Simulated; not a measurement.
# ZrTiS2: what a guessed cell relaxes into

Aim: relax a trial structure of ZrTiS2 and see where it ends.

Method: DFT PBE, scalar-relativistic, plane waves, PAW.

## Step 1: The structure to begin with

The structure is hexagonal, space group P-6m2 (No. 187). The conventional cell has a = 3.186 Å, b = 3.186 Å, c = 8.655 Å, α = 90.00°, β = 90.00°, γ = 120.00°. Zr (site symmetry -6m2) is surrounded by 2 S at 2.79 Å and 6 Zr at 3.19 Å. Ti (site symmetry -6m2) has 6 S at 2.39 Å as nearest neighbours. Around S (site symmetry 3m) lie 3 Ti at 2.39 Å and 1 Zr at 2.79 Å.

As a file:

```
Zr Ti S
1.0
     3.18584    0.00000    0.00000
    -1.59292    2.75902    0.00000
     0.00000    0.00000    8.65477
Zr Ti S
1 1 2
Direct
  0.33333 0.66667 0.00000
  0.66667 0.33333 0.50000
  0.33333 0.66667 0.67708
  0.33333 0.66667 0.32292
```

The cell is invented: species swapped into a database cell of TaInSe2 (P-6m2, No. 187), with Ti on the Ta sites, Zr on the In sites and S on the Se sites. Lengths come from tabulated atomic sizes and are only a guess.

## Step 2: A first look at the guess

The input, input.yaml:

```yaml
crystal:
  lattice:
    - [3.18583723, 0.0, 0.0]
    - [-1.59291862, 2.75901598, 0.0]
    - [0.0, 0.0, 8.65476707]
  atoms:
    - { symbol: Zr, position: [0.33333333, 0.66666667, 0.0] }
    - { symbol: Ti, position: [0.66666667, 0.33333333, 0.5], spin: 1.0 }
    - { symbol: S, position: [0.33333333, 0.66666667, 0.67707682] }
    - { symbol: S, position: [0.33333333, 0.66666667, 0.32292318] }
basis:
  ecutwfc: 420
kpoints:
  mp_grid: { grid: [6, 6, 2] }
hamiltonian:
  xc: pbe
scf:
  occupations: { method: gaussian, width: 0.1 }
  lower_state_search: "off"
output:
  forces: true
  stress: true
  eigenvalues: true
  populations: true
magnetization:
  spin_polarized: true
```

Command:

```sh
$ dft run input.yaml --threads 1 --pin off --max-ram 2560MiB --backend cpu --events-out ev --progress --plain --runs-dir out
```

Output, shortened:

```text
Warning: RAYON_NUM_THREADS=1 ignored (pool sized by the plan → 1); use --threads N
[...]
Pseudopotentials: kind: paw
Pseudopotential: Zr, paw, valence charge 12, recommended cutoff 420 eV (normal), Zr.paw
Pseudopotential: Ti, paw, valence charge 12, recommended cutoff 420 eV (normal), Ti.paw
Pseudopotential: S, paw, valence charge 6, recommended cutoff 420 eV (normal), S.paw
Functional definition: PBE
[...]
Crystal: 4 atoms, lattice volume = 76.073 Å³
Basis set: ecut = 420 eV, 1505 PW (Γ), exchange–correlation on 48×48×120 points (8 copies of the dense FFT grid, shifted against one another)
Bands: 23, of which v1, the nominal top of the filled ones, is band 18 counted from 1 (17 counted from 0)
Symmetry: 12 space group operations
[...]
Fermi energy:    10.862862 eV
[...]
--- Forces (eV/Å), atoms counted from 1 ---
  atom   1  Zr    -0.00000000     0.00000000     0.00000000
  atom   2  Ti     0.00000000    -0.00000000    -0.00000000
  atom   3  S      0.00000000    -0.00000000     0.97695501
  atom   4  S      0.00000000    -0.00000000    -0.97695501
[...]
--- Stress (GPa, compression-positive) ---
        8.100606       0.000000       0.000000
        0.000000       8.100606      -0.000000
        0.000000      -0.000000      -9.637318
  P = ⅓ Tr σ = 2.1880 GPa (21.880 kbar)
--- Band table (eV; the first three rows and the last of 28) ---
[... band rows left out ...]
[...]
--- Löwdin populations: 4 sites ---
  site symbol       q [e]    m [muB]
     0     Zr     11.7370     0.0820
     1     Ti     11.4502     0.3539
     2      S      6.2892    -0.0116
     3      S      6.2892    -0.0116
  spilling = 0.006509 (of n_electrons = 36.000000)
```

It took 12 s on 1 thread of Arm Neoverse V1, shared host; peak memory 0.34 GiB.

By site:

```csv
atom,moment in the atom's sphere (μB),Löwdin electrons
Zr1,0.04,11.74
Ti2,0.23,11.45
S3,0.00,6.29
S4,0.00,6.29
```

The Löwdin counts miss 0.23 of the 36 electrons, which the atomic orbitals do not span, so they are no charges.

Read-out: pressure 2.2 GPa, largest force 0.98 eV/Å, gap on this mesh none (metal). A cheap, loose relaxation comes first.

## Step 3: Rough relaxation on the coarse mesh

input.yaml: that of step 2 with these lines changed.

```diff
@@ -26 +26,6 @@
   spin_polarized: true
+relax:
+  adjacent_minimum: "off"
+  f_tol: 0.04
+  max_steps: 70
+  cell: { stress_tol: 0.4 }
```

Command:

```sh
$ dft run input.yaml --threads 1 --pin off --max-ram 2560MiB --backend cpu --events-out ev --progress --plain --runs-dir out
```

Output:

```text
Warning: RAYON_NUM_THREADS=1 ignored (pool sized by the plan → 1); use --threads N
Engine: dft, aarch64-unknown-linux-gnu
Pseudopotentials: kind: paw
Pseudopotential: Zr, paw, valence charge 12, recommended cutoff 420 eV (normal), Zr.paw
Pseudopotential: Ti, paw, valence charge 12, recommended cutoff 420 eV (normal), Ti.paw
Pseudopotential: S, paw, valence charge 6, recommended cutoff 420 eV (normal), S.paw
Functional definition: PBE
  parameter kappa = 0.804
  parameter beta = 0.06672455060314922
  exchange = pbe_x(kappa = kappa, mu = beta*pi^2/3)
  correlation = pbe_c(beta = beta)
Crystal: 4 atoms, lattice volume = 76.073 Å³
Basis set: ecut = 420 eV, 1505 PW (Γ), exchange–correlation on 48×48×120 points (8 copies of the dense FFT grid, shifted against one another)
Bands: 23, of which v1, the nominal top of the filled ones, is band 18 counted from 1 (17 counted from 0)
Symmetry: 12 space group operations
Space group: P-6m2 (ITA 187), of the structure as read, at distance tolerance 4.2e-5 Å
Magnetic group: BNS 187.209 (UNI 1439), of the structure as read, at distance tolerance 4.2e-5 Å
k-points: 14 of 72 (time reversal used)
Non-local potential: Zr, projectors of the file, l = 0: 3, l = 1: 2, l = 2: 2, l = 3: 2
Non-local potential: Ti, projectors of the file, l = 0: 3, l = 1: 2, l = 2: 3, l = 3: 1
Non-local potential: S, projectors of the file, l = 0: 2, l = 1: 2, l = 2: 2
PAW form: soft (Blöchl's): semilocal exchange-correlation on the pseudo side does not see the compensation charge
PAW one-centre angular grid: Zr, 590 points (default); XC on 64 Gauss nodes
PAW one-centre angular grid: Ti, 590 points (default); XC on 64 Gauss nodes
PAW one-centre angular grid: S, 110 points (default); XC on 64 Gauss nodes
Initial density: superposition of atomic densities (chi_scale 0.1, normalization cell, long waves kept (reshape's long-wave potential 0.80 eV rms))
Starting moments: Σ|m| = 1 μB on 1 of 4 sites
Initial wavefunctions: pseudopotential atomic-orbital guess
Functional: x = pbe(κ = 0.804, μ = 0.2195149727645171), c = pbe(β = 0.06672455060314922)
SCF iter   1: F=—  HF=-8497.763020 eV  |F-HF|=—  |Δ(HF+E_count)|=         —  Δρ=8.41e-2 (↑8.41e-2 ↓6.42e-2)  dr2=1.40e2  dr2_m=5.35e-1  M=0.205 μB ∫|m|=0.254 μB  β_m=0.30  ethr=3.10e-3  ⟨swp⟩=5.4  Hψ=2763  notcnv=0
preconditioner: auto → Kerker (q_TF=auto, 2.408 Å⁻¹)  [metal: Δε(μ)=0.036 eV  Ē_g=5.545 eV  σ=0.100 eV  W_gap=0.20  n_scr=24 (ndim 8)  ℏωp=19.0 eV  f_vac=0.000  D(μ)=3.85/eV (n_scr^D=38)]
spin=Collinear: Kerker preconditioning applied to the charge; magnetization (m = ρ↑ − ρ↓) channel mixes plain (no charge-response kernel on spin).
SCF iter   2: F=—  HF=-8492.114793 eV  |F-HF|=—  |Δ(HF+E_count)|=    5.65e0  Δρ=2.77e-2 (↑2.70e-2 ↓2.77e-2)  dr2=9.34e0  dr2_m=2.13e-1  M=0.194 μB ∫|m|=0.346 μB  β_m=0.30  ethr=3.10e-3  ⟨swp⟩=2.6  Hψ=1367  notcnv=0  defer=14
SCF iter   3: F=—  HF=-8491.510959 eV  |F-HF|=—  |Δ(HF+E_count)|=   6.04e-1  Δρ=2.08e-2 (↑1.52e-2 ↓2.08e-2)  dr2=2.53e0  dr2_m=1.07e-1  M=0.190 μB ∫|m|=0.330 μB  β_m=0.30  ethr=3.10e-3  ⟨swp⟩=2.4  Hψ=976  notcnv=0  defer=4
SCF iter   4: F=—  HF=-8491.230634 eV  |F-HF|=—  |Δ(HF+E_count)|=   2.80e-1  Δρ=1.32e-2 (↑1.32e-2 ↓1.08e-2)  dr2=8.81e-1  dr2_m=3.55e-2  M=0.360 μB ∫|m|=0.409 μB  β_m=0.30  ethr=3.10e-3  ⟨swp⟩=3.5  Hψ=1366  notcnv=0  defer=3
SCF iter   5: F=—  HF=-8491.163212 eV  |F-HF|=—  |Δ(HF+E_count)|=   6.74e-2  Δρ=8.53e-3 (↑8.53e-3 ↓4.95e-3)  dr2=6.38e-2  dr2_m=1.91e-2  M=0.370 μB ∫|m|=0.419 μB  β_m=0.30  ethr=2.45e-3  ⟨swp⟩=2.0  Hψ=945  notcnv=0  defer=7
SCF iter   6: F=—  HF=-8491.169375 eV  |F-HF|=—  |Δ(HF+E_count)|=   6.16e-3  Δρ=7.65e-3 (↑2.49e-3 ↓7.65e-3)  dr2=1.37e-1  dr2_m=8.10e-3  M=0.386 μB ∫|m|=0.431 μB  β_m=0.30  ethr=1.77e-4  ⟨swp⟩=2.4  Hψ=1311  notcnv=0  defer=7
SCF iter   7: F=—  HF=-8491.159275 eV  |F-HF|=—  |Δ(HF+E_count)|=   1.01e-2  Δρ=3.37e-3 (↑3.16e-3 ↓3.37e-3)  dr2=1.04e-2  dr2_m=6.35e-3  M=0.369 μB ∫|m|=0.414 μB  β_m=0.30  ethr=1.77e-4  ⟨swp⟩=2.0  Hψ=935  notcnv=0  defer=7
SCF iter   8: F=—  HF=-8491.160438 eV  |F-HF|=—  |Δ(HF+E_count)|=   1.16e-3  Δρ=2.29e-3 (↑2.14e-3 ↓2.29e-3)  dr2=7.87e-4  dr2_m=3.30e-3  M=0.379 μB ∫|m|=0.419 μB  β_m=0.30  ethr=2.90e-5  ⟨swp⟩=1.6  Hψ=779  notcnv=0  defer=7
Mixer restart at iter 8: flushing history
spin-set hold released at iteration 8 (site moments contracting): the magnetisation degrees of freedom join the quasi-Newton model from the next iteration; the mixer history was flushed
SCF iter   9: F=—  HF=-8491.161255 eV  |F-HF|=—  |Δ(HF+E_count)|=   8.17e-4  Δρ=1.68e-3 (↑1.68e-3 ↓1.62e-3)  dr2=4.36e-4  dr2_m=1.84e-3  M=0.383 μB ∫|m|=0.420 μB  β_m=0.65  ethr=2.19e-6  ⟨swp⟩=1.9  Hψ=785  notcnv=0  defer=7
SCF iter  10: F=—  HF=-8491.162661 eV  |F-HF|=—  |Δ(HF+E_count)|=   1.41e-3  Δρ=5.57e-4 (↑5.57e-4 ↓4.40e-4)  dr2=2.81e-3  dr2_m=2.19e-5  M=0.404 μB ∫|m|=0.434 μB  β_m=0.50  ethr=1.21e-6  ⟨swp⟩=2.0  Hψ=1133  notcnv=0  defer=7
SCF iter  11: F=—  HF=-8491.162548 eV  |F-HF|=—  |Δ(HF+E_count)|=   1.13e-4  Δρ=1.87e-4 (↑1.87e-4 ↓1.50e-4)  dr2=1.39e-4  dr2_m=1.34e-5  M=0.402 μB ∫|m|=0.432 μB  β_m=0.68  ethr=1.21e-6  ⟨swp⟩=2.0  Hψ=777  notcnv=0  defer=7
SCF iter  12: F=—  HF=-8491.162599 eV  |F-HF|=—  |Δ(HF+E_count)|=   5.03e-5  Δρ=1.02e-4 (↑1.02e-4 ↓9.51e-5)  dr2=7.03e-6  dr2_m=6.00e-6  M=0.410 μB ∫|m|=0.440 μB  β_m=0.84  ethr=3.87e-7  ⟨swp⟩=2.0  Hψ=786  notcnv=0  defer=7
SCF iter  13: F=—  HF=-8491.162667 eV  |F-HF|=—  |Δ(HF+E_count)|=   6.83e-5  Δρ=6.41e-5 (↑5.46e-5 ↓6.41e-5)  dr2=7.65e-7  dr2_m=2.35e-6  M=0.420 μB ∫|m|=0.450 μB  β_m=0.92  ethr=1.95e-8  ⟨swp⟩=2.0  Hψ=1092  notcnv=0  defer=7
SCF iter  14: F=—  HF=-8491.162682 eV  |F-HF|=—  |Δ(HF+E_count)|=   1.47e-5  Δρ=3.15e-5 (↑3.15e-5 ↓3.13e-5)  dr2=4.36e-7  dr2_m=6.33e-7  M=0.428 μB ∫|m|=0.458 μB  β_m=0.96  ethr=2.12e-9  ⟨swp⟩=3.0  Hψ=1251  notcnv=0  defer=7
SCF iter  15: F=—  HF=-8491.162687 eV  |F-HF|=—  |Δ(HF+E_count)|=   5.76e-6  Δρ=1.51e-5 (↑1.39e-5 ↓1.51e-5)  dr2=4.77e-8  dr2_m=1.41e-7  M=0.434 μB ∫|m|=0.464 μB  β_m=0.98  ethr=2.78e-10  ⟨swp⟩=4.8  Hψ=3471  notcnv=0
SCF iter  16: F=—  HF=-8491.162689 eV  |F-HF|=—  |Δ(HF+E_count)|=   1.42e-6  Δρ=9.71e-6 (↑9.71e-6 ↓4.94e-6)  dr2=1.35e-7  dr2_m=3.56e-8  M=0.437 μB ∫|m|=0.468 μB  β_m=0.99  ethr=1.32e-10  ⟨swp⟩=6.3  Hψ=2985  notcnv=0
iter 17 did not close the SCF: its close was put off for a magnetic moment that had not settled (scf_convergence_deferred on its scf_iter line)
SCF iter  17: F=-8491.162689 eV  HF=-8491.162689 eV  |F-HF|=2.18e-11  |Δ(HF+E_count)|=   9.43e-8  Δρ=2.49e-6 (↑2.49e-6 ↓2.09e-6)  dr2=7.09e-9  dr2_m=3.46e-9  M=0.437 μB ∫|m|=0.468 μB  β_m=1.00  ethr=1.32e-10  ⟨swp⟩=2.1  Hψ=2284  notcnv=0
iter 18 did not close the SCF: its close was put off for a magnetic moment that had not settled (scf_convergence_deferred on its scf_iter line)
SCF iter  18: F=-8491.162689 eV  HF=-8491.162689 eV  |F-HF|=4.66e-9  |Δ(HF+E_count)|=   1.60e-8  Δρ=1.05e-6 (↑1.05e-6 ↓5.11e-7)  dr2=5.18e-9  dr2_m=1.94e-10  M=0.438 μB ∫|m|=0.468 μB  β_m=1.00  ethr=1.97e-11  ⟨swp⟩=1.9  Hψ=1939  notcnv=0
SCF iter  19: F=-8491.162689 eV  HF=-8491.162689 eV  |F-HF|=1.82e-11  |Δ(HF+E_count)|=  3.26e-10  Δρ=1.32e-7 (↑1.32e-7 ↓9.58e-8)  dr2=4.87e-11  dr2_m=4.96e-12  M=0.438 μB ∫|m|=0.468 μB  ethr=1.44e-11  ⟨swp⟩=1.2  Hψ=1558  notcnv=0
SCF 1 converged in 19 iterations: F = -8491.162689 eV  dr2 = 4.87e-11
relax step   1: F+E_penalty+E_count = -8491.16268880 eV  Δ(F+E_penalty+E_count) = +0.000e0 eV  max|allowed force component| = 9.770e-1 eV/Å  Δτ_max = 0.0000 Å  P = +2.188 GPa  Ω = 76.073 Å³  (19 SCF iters, dr2 threshold 1.00e-7 eV, accepted)
[... 30 lines left out ...]
relax step   2: F+E_penalty+E_count = -8491.57743937 eV  Δ(F+E_penalty+E_count) = -4.148e-1 eV  max|allowed force component| = 4.576e-1 eV/Å  Δτ_max = 0.0547 Å  P = +1.196 GPa  Ω = 76.689 Å³  energy of the carried Pulay correction = -5.204e-5 eV  (16 SCF iters, dr2 threshold 4.00e-7 eV, accepted)
[... 22 lines left out ...]
relax step   3: F+E_penalty+E_count = -8491.61042097 eV  Δ(F+E_penalty+E_count) = -3.298e-2 eV  max|allowed force component| = 4.319e-1 eV/Å  Δτ_max = 0.0417 Å  P = +2.463 GPa  Ω = 77.155 Å³  energy of the carried Pulay correction = -9.115e-5 eV  (12 SCF iters, dr2 threshold 4.00e-7 eV, accepted)
[... 27 lines left out ...]
relax step   4: F+E_penalty+E_count = -8491.64076804 eV  Δ(F+E_penalty+E_count) = -3.035e-2 eV  max|allowed force component| = 9.356e-2 eV/Å  Δτ_max = 0.0184 Å  P = -1.785 GPa  Ω = 79.701 Å³  energy of the carried Pulay correction = -3.006e-4 eV  (14 SCF iters, dr2 threshold 4.00e-7 eV, accepted)
[... 23 lines left out ...]
relax step   5: F+E_penalty+E_count = -8491.64895114 eV  Δ(F+E_penalty+E_count) = -8.183e-3 eV  max|allowed force component| = 2.306e-2 eV/Å  Δτ_max = 0.0013 Å  P = -0.102 GPa  Ω = 78.413 Å³  energy of the carried Pulay correction = -1.955e-4 eV  (12 SCF iters, dr2 threshold 4.00e-7 eV, accepted)
[... 12 lines left out ...]
relax step   6: F+E_penalty+E_count = -8491.64946899 eV  Δ(F+E_penalty+E_count) = -5.178e-4 eV  max|allowed force component| = 2.312e-2 eV/Å  Δτ_max = 0.0000 Å  P = -0.084 GPa  Ω = 78.413 Å³  stress off target by 3.05e-1 GPa  SCF on the basis re-selected at this cell (its energy is not comparable with the rows above)  (5 SCF iters)
basis re-selected at this cell: Δ(F+E_penalty+E_count) = -5.178e-4 eV, ΔP = +0.018 GPa vs the last step (what re-selecting the basis moved, of the pressure what is left beyond the Pulay correction that the steps carried, after the strain that the cell walked since its last selection, with what the two solves' SCF thresholds leave and, on support functions, any second-order correction that the steps lacked; it is no measure of the basis error at this ecutwfc). The dense FFT grid was sized anew with the basis: this SCF ran on 24×24×54 points, the steps before it on 24×24×60, so part of this shift can come from that change (see relax.cell in the input reference). This SCF's stress stands 3.05e-1 GPa from its target on what of the cell is left free (relax.cell.stress_tol is 4.00e-1 GPa) and its largest allowed force component is 2.31e-2 eV/Å (relax.f_tol is 4.00e-2 eV/Å): within both
SCF converged after 5 iterations
Magnetization: 0.0001 μB (18.0000 up, 18.0000 down)
Absolute magnetization: 0.0001 μB (∫|ρ↑−ρ↓|, with the PAW one-centre terms)
Spin contamination: 0.0000 ħ² per cell (⟨S²⟩ above its minimum at these occupations)
Per-site moments (μB) at R_I (Å): [(-1.4588993360900953e-5, 1.0445892826430985), (6.692358080366412e-5, 1.0096396414248119), (-1.530385324566541e-6, 1.0096396414248119), (-1.5303853246470793e-6, 1.0096396414248119)]
Free energy (F): -8491.649469 eV
Harris-Foulkes:  -8491.649469 eV  (|F-HF|=7.19e-10)
Internal energy: -8491.632255 eV  (E = F + TS)
E sigma→0 (E₀):  -8491.640862 eV
Entropy (-TS):   -0.017214 eV (-4.304 meV/atom)
Fermi energy:    10.644626 eV
--- Per-component energies (eV) ---
  E_band       = -297.619095
  E_kinetic    = 820.590051
  E_local      = -2086.799183  (includes V_loc(G=0)·N_el)
  E_nonlocal   = 144.347244
  E_hartree    = 787.015771
  E_xc         = -454.408606
  E_vxc        = -489.267961  (∫ρ·V_xc dr)
  E_paw        = -5201.915039  (= ΣΔE_a)
  E_vpaw       = -260.520032  (= ΣTr[D̂ρ^β])
  E_aug_tail   = 0.000158  (compensation charges beyond the density's cutoff)
  E_ewald      = -2500.462651
  E_smearing   = -0.017214  (= −TS)
  E_closure    = -0.000000  (closes the sum)
  Σ components = -8491.649469   (vs F -8491.649469, Δ=0.00e0)
--- Forces (eV/Å), atoms counted from 1 ---
  atom   1  Zr     0.00000000     0.00000000    -0.00000000
  atom   2  Ti    -0.00000000    -0.00000000     0.00000000
  atom   3  S     -0.00000000    -0.00000000    -0.02311841
  atom   4  S     -0.00000000    -0.00000000     0.02311841
  max |Σ_I F_I| component: 1.99e-16 eV/Å
--- Stress (GPa, compression-positive) ---
        0.026707      -0.000000      -0.000000
       -0.000000       0.026707       0.000000
       -0.000000       0.000000      -0.304912
  P = ⅓ Tr σ = -0.0838 GPa (-0.838 kbar)
--- Band table (eV; the first three rows and the last of 28) ---
  k-point 0 ↑: bands = ["-46.5705", "-38.7238", "-22.9084", "-22.7529", "-22.7529", "-16.9137", "-16.4374", "-16.4374", "-3.8903", "-2.6278", "3.9063", "7.5041", "7.9966", "8.2563", "8.2563", "8.9465", "8.9465", "10.5834", "11.5615", "11.5615", "12.2164", "12.2164", "12.8893"]
  k-point 1 ↑: bands = ["-46.5705", "-38.7238", "-22.9084", "-22.7529", "-22.7529", "-16.9139", "-16.4374", "-16.4374", "-3.7208", "-2.8910", "4.7695", "6.2716", "7.8249", "8.1905", "8.1905", "9.0672", "9.0672", "11.2678", "11.5572", "11.5572", "12.1512", "12.1512", "12.7079"]
  k-point 2 ↑: bands = ["-46.5666", "-38.7109", "-22.9004", "-22.7927", "-22.7619", "-16.8965", "-16.5562", "-16.4651", "-3.6029", "-2.4514", "4.2191", "7.1658", "7.4869", "8.2323", "8.3551", "8.5167", "8.5469", "10.5704", "11.0464", "11.7292", "12.1189", "12.3374", "12.4407"]
  k-point 13 ↓: bands = ["-46.5530", "-38.6654", "-22.8742", "-22.8720", "-22.8491", "-16.8360", "-16.7618", "-16.7611", "-2.1820", "-1.9006", "5.6658", "5.7325", "5.8900", "6.2759", "6.8491", "6.9410", "10.5501", "10.5855", "10.8254", "11.1565", "11.7821", "12.1224", "13.3620"]
--- Relaxed structure (5 steps of the walk, 5 accepted, 1 SCFs on fresh bases) ---
  F+E_penalty+E_count = -8491.64946899 eV   max|allowed force component| = 2.312e-2 eV/Å   (the final SCF, on the basis selected at the relaxed cell)
  cell:  # Å, volume = 78.4134 Å³
    - [3.3510280954245197, 3.0364340873684186e-9, -9.731988548778486e-19]
    - [-1.675514050341889, 2.902075457914801, 4.865994282026194e-19]
    - [-2.643829167581245e-18, 1.5210898783187748e-32, 8.063122291258031]
  atoms:
    - { symbol: Zr, position: [0.3333333333333334, 0.6666666666666666, -5.622022913532991e-34] }
    - { symbol: Ti, position: [0.6666666666666665, 0.33333333333333337, 0.5] }
    - { symbol: S, position: [0.3333333333333334, 0.6666666666666666, 0.6859358492382165] }
    - { symbol: S, position: [0.3333333333333334, 0.6666666666666666, 0.31406415076178357] }
--- Löwdin populations: 4 sites ---
  site symbol       q [e]    m [muB]
     0     Zr     11.6871    -0.0000
     1     Ti     11.4331     0.0001
     2      S      6.3099    -0.0000
     3      S      6.3099    -0.0000
  spilling = 0.007222 (of n_electrons = 36.000000)
```

It took 58 s on 1 thread of Arm Neoverse V1, shared host; peak memory 0.36 GiB.

Relaxation path:

```csv
step,E - E(step 1) (eV/cell),largest force component (eV/Å),pressure (GPa),volume (Å³)
1,0.0000,0.9770,2.19,76.07
2,-0.4147,0.4576,1.20,76.69
3,-0.4477,0.4319,2.46,77.16
4,-0.4781,0.0936,-1.78,79.70
5,-0.4863,0.0231,-0.10,78.41
6,-0.4868,0.0231,-0.08,78.41
```

Step 1 is the start. Step 6 repeats the geometry before it on a plane-wave basis chosen anew for that cell, so its energy need not be comparable with the rows above.

|  | before | after | change |
| --- | --- | --- | --- |
| a (Å) | 3.186 | 3.351 | +5.2 % |
| b (Å) | 3.186 | 3.351 | +5.2 % |
| c (Å) | 8.655 | 8.063 | -6.8 % |
| volume (Å³/atom) | 19.02 | 19.60 | +3.1 % |
| shortest distance (Å) | 2.394 | 2.448 | +2.2 % |
| space group (0.01 Å) | P-6m2 | P-6m2 | same |

The run keeps the 12 symmetry operations of the start, so it could not have lowered the symmetry.

By site:

```csv
atom,Löwdin electrons
Zr1,11.69
Ti2,11.43
S3,6.31
S4,6.31
```

The Löwdin counts miss 0.26 of the 36 electrons, which the atomic orbitals do not span, so they are no charges.

[end of part 1 of 3]
